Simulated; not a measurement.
# GaSiC (quartet): relaxing a cheap start

Where does this start of GaSiC (quartet) end when it is relaxed?

Method: UKS PBE0/def2-TZVP; program: unnamed code, Gaussian basis.

## 1. The starting structure

3 atoms, charge 0, spin multiplicity 4.

Atoms are counted from 1 here; the program's logs count them from 0.

Bond lengths: C1–Ga2 1.937 Å, Ga2–Si3 2.498 Å. Angles: C1–Ga2–Si3 147.4°.

The start was built by rule and, where that kept it together, relaxed with GFN2-xTB. Sticks and bond lists go by distance. No spin-orbit coupling is included. 

## 2. Relaxation

in.yaml

```yaml
crystal:
  periodic: [false, false, false]
  atoms:
    - {symbol: C, position_ang: [-2.256276, -0.386669, -0.003894]}
    - {symbol: Ga, position_ang: [-0.418315, 0.223616, 0.001782]}
    - {symbol: Si, position_ang: [2.003368, -0.389775, -0.002760]}
basis:
  gaussian: {orbitals: def2-TZVP}
magnetization: {spin_polarized: true, initial_magnetization: 3}
hamiltonian: {xc: pbe0}
relax: {f_tol: 0.004, max_steps: 80}
```

The run is started by

```
$ dft run in.yaml --threads 1 --pin off --events-out ev --progress --plain --max-ram 2176MiB
```

Log:

```text
Functional definition: PBE0
  name "PBE0"
  cite "Adamo & Barone, J. Chem. Phys. 110, 6158 (1999) doi:10.1063/1.478522"
  cite "Perdew, Burke & Ernzerhof, Phys. Rev. Lett. 77, 3865 (1996) doi:10.1103/PhysRevLett.77.3865"
  parent pbe
  parameter a = 0.25
  parameter kappa = 0.804
  parameter beta = 0.06672455060314922
  exchange = (1 - a)*pbe_x(kappa = kappa, mu = beta*pi^2/3) + a*exact_x
  correlation = pbe_c(beta = beta)
861 factors; their error is unknown
mean field evaluation 1: about -61262.5739 eV, gradient 4.0e1 eV
mean field evaluation 2: about -61140.6135 eV, gradient 8.9e1 eV
mean field evaluation 4: about -61266.0227 eV, gradient 3.1e1 eV
mean field evaluation 8: about -61273.4998 eV, gradient 7.2e-1 eV
mean field evaluation 16: about -61273.9019 eV, gradient 3.9e-2 eV
mean field evaluation 32: about -61273.4600 eV, gradient 1.4e0 eV
mean field evaluation 64: about -61273.5141 eV, gradient 1.2e-1 eV
mean field evaluation 96: about -61273.5181 eV, gradient 5.6e-2 eV
mean field -61273.90192488 eV, -2251.7743627970 hartree, gradient 3.0e-8 eV, S^2 4.573146; 14 other end points of the search recorded, 0 dependent functions left out
the calculation of the forces begins
reference -61273.90195010 eV, -2251.7743637238 hartree; 27, 24 occupied and 89, 92 virtual orbitals, 861 factors
relax step   1: F+E_penalty+E_count = -61273.90192488 eV  Δ(F+E_penalty+E_count) = +0.000e0 eV  max|allowed force component| = 7.643e-1 eV/Å  Δτ_max = 0.0000 Å  (611 SCF iters, accepted)
these checks for a lower state are left out or cut short: starts, cluster_reference, orbital_swaps, neighbouring_geometries, increment
861 factors; their error is unknown
mean field evaluation 128: about -61273.7536 eV, gradient 1.4e-1 eV
mean field -61273.97939779 eV, -2251.7772098738 hartree, gradient 7.9e-6 eV, S^2 4.585920; 1 other end points of the search recorded, 0 dependent functions left out
the calculation of the forces begins
reference -61273.97942307 eV, -2251.7772108027 hartree; 27, 24 occupied and 89, 92 virtual orbitals, 861 factors
relax step   2: F+E_penalty+E_count = -61273.97939779 eV  Δ(F+E_penalty+E_count) = -7.747e-2 eV  max|allowed force component| = 2.669e-1 eV/Å  Δτ_max = 0.0710 Å  (143 SCF iters, accepted)
these checks for a lower state are left out or cut short: starts, cluster_reference, orbital_swaps, neighbouring_geometries, increment
861 factors; their error is unknown
mean field evaluation 160: about -61274.0209 eV, gradient 2.0e-5 eV
mean field -61274.02092619 eV, -2251.7787360143 hartree, gradient 6.7e-6 eV, S^2 4.603754; 1 other end points of the search recorded, 0 dependent functions left out
the calculation of the forces begins
reference -61274.02095160 eV, -2251.7787369481 hartree; 27, 24 occupied and 89, 92 virtual orbitals, 861 factors
relax step   3: F+E_penalty+E_count = -61274.02092619 eV  Δ(F+E_penalty+E_count) = -4.153e-2 eV  max|allowed force component| = 4.267e-1 eV/Å  Δτ_max = 0.1671 Å  (139 SCF iters, accepted)
these checks for a lower state are left out or cut short: starts, cluster_reference, orbital_swaps, neighbouring_geometries, increment
861 factors; their error is unknown
mean field evaluation 192: about -61273.7461 eV, gradient 5.0e-2 eV
mean field -61274.03670007 eV, -2251.7793156938 hartree, gradient 9.5e-11 eV, S^2 4.585956; 1 other end points of the search recorded, 0 dependent functions left out
the calculation of the forces begins
reference -61274.03672520 eV, -2251.7793166172 hartree; 27, 24 occupied and 89, 92 virtual orbitals, 861 factors
relax step   4: F+E_penalty+E_count = -61274.03670007 eV  Δ(F+E_penalty+E_count) = -1.577e-2 eV  max|allowed force component| = 4.135e-1 eV/Å  Δτ_max = 0.1643 Å  (220 SCF iters, accepted)
these checks for a lower state are left out or cut short: starts, cluster_reference, orbital_swaps, neighbouring_geometries, increment
861 factors; their error is unknown
mean field evaluation 224: about -61274.0420 eV, gradient 2.9e-3 eV
mean field -61274.04200326 eV, -2251.7795105825 hartree, gradient 1.2e-6 eV, S^2 4.599547; 1 other end points of the search recorded, 0 dependent functions left out
the calculation of the forces begins
reference -61274.04202846 eV, -2251.7795115087 hartree; 27, 24 occupied and 89, 92 virtual orbitals, 861 factors
relax step   5: F+E_penalty+E_count = -61274.04200326 eV  Δ(F+E_penalty+E_count) = -5.303e-3 eV  max|allowed force component| = 1.226e-2 eV/Å  Δτ_max = 0.0226 Å  (230 SCF iters, accepted)
these checks for a lower state are left out or cut short: starts, cluster_reference, orbital_swaps, neighbouring_geometries, increment
861 factors; their error is unknown
mean field evaluation 256: about -61274.0410 eV, gradient 2.9e-1 eV
mean field -61274.04201538 eV, -2251.7795110279 hartree, gradient 5.9e-6 eV, S^2 4.600104; 1 other end points of the search recorded, 0 dependent functions left out
the calculation of the forces begins
reference -61274.04204059 eV, -2251.7795119542 hartree; 27, 24 occupied and 89, 92 virtual orbitals, 861 factors
relax step   6: F+E_penalty+E_count = -61274.04201538 eV  Δ(F+E_penalty+E_count) = -1.212e-5 eV  max|allowed force component| = 2.443e-4 eV/Å  Δτ_max = 0.0012 Å  (196 SCF iters, accepted)
861 factors; their error is unknown
mean field evaluation 288: about -61274.0420 eV, gradient 2.9e-3 eV
mean field evaluation 320: about -61273.6898 eV, gradient 9.6e-5 eV
mean field evaluation 352: about -61273.7588 eV, gradient 1.9e-4 eV
mean field evaluation 384: about -61272.1096 eV, gradient 7.6e0 eV
mean field evaluation 416: about -61273.4392 eV, gradient 4.0e0 eV
mean field evaluation 448: about -61274.0420 eV, gradient 5.8e-5 eV
mean field evaluation 480: about -61274.0417 eV, gradient 4.3e-2 eV
mean field evaluation 512: about -61273.7588 eV, gradient 1.6e-2 eV
mean field evaluation 544: about -61273.7126 eV, gradient 1.1e-1 eV
mean field -61274.04201875 eV, -2251.7795111515 hartree, gradient 4.3e-10 eV, S^2 4.600104; 24 other end points of the search recorded, 0 dependent functions left out
the calculation of the forces begins
reference -61274.04204400 eV, -2251.7795120795 hartree; 27, 24 occupied and 89, 92 virtual orbitals, 861 factors
Total energy: -61274.04204400 eV, -2251.7795120795 hartree
Atom 0 at    -2.285874    -0.169799    -0.002063 Å, force     0.000006     0.000075    -0.000018 eV/Å
Atom 1 at    -0.360004    -0.183158    -0.001652 Å, force    -0.000269    -0.000135     0.000034 eV/Å
Atom 2 at     1.974655    -0.199871    -0.001157 Å, force     0.000262     0.000060    -0.000015 eV/Å
Dipole moment:     0.124247    -0.000812     0.000019 e Å
```

Wall time 6.6 min (1 thread of Arm Neoverse V2, shared host); peak memory 0.45 GiB.

Energy and force along the way:

```
step  energy from step 1 (eV)  largest force component (eV/Å)
   1                   0.0000                          0.7642
   2                  -0.0775                          0.2669
   3                  -0.1190                          0.4267
   4                  -0.1348                          0.4135
   5                  -0.1401                          0.0123
   6                  -0.1401                          0.0002
```

Bond lengths before and after, largest changes first:

```
   bond  before (Å)  after (Å)  change (Å)
Ga2–Si3       2.498      2.335      -0.163
 C1–Ga2       1.937      1.926      -0.011
```

Mulliken charges at the end point, from the report:

```
atom  value (e)
  C1      -0.25
 Ga2       0.32
 Si3      -0.08
```

At the end: Bond lengths: C1–Ga2 1.926 Å, Ga2–Si3 2.335 Å. Angles: C1–Ga2–Si3 180.0°.

## 3. Summary of results

| quantity | value |
| --- | --- |
| steps | 6 |
| energy gained | 0.140 eV |
| shift from the start (rms) | 0.291 Å |
| total energy | -61274.0420 eV |
| dipole moment | 0.60 D |
| ⟨S²⟩ | 4.600 |

**Reading.** The bonds of the start are those of the end. Ga2–Si3 went from 2.498 to 2.335 Å. The determinant is spin-contaminated (excess 0.85). No vibrations were run, so this is a stationary point, not a proven minimum, and this spin need not be the ground state's.
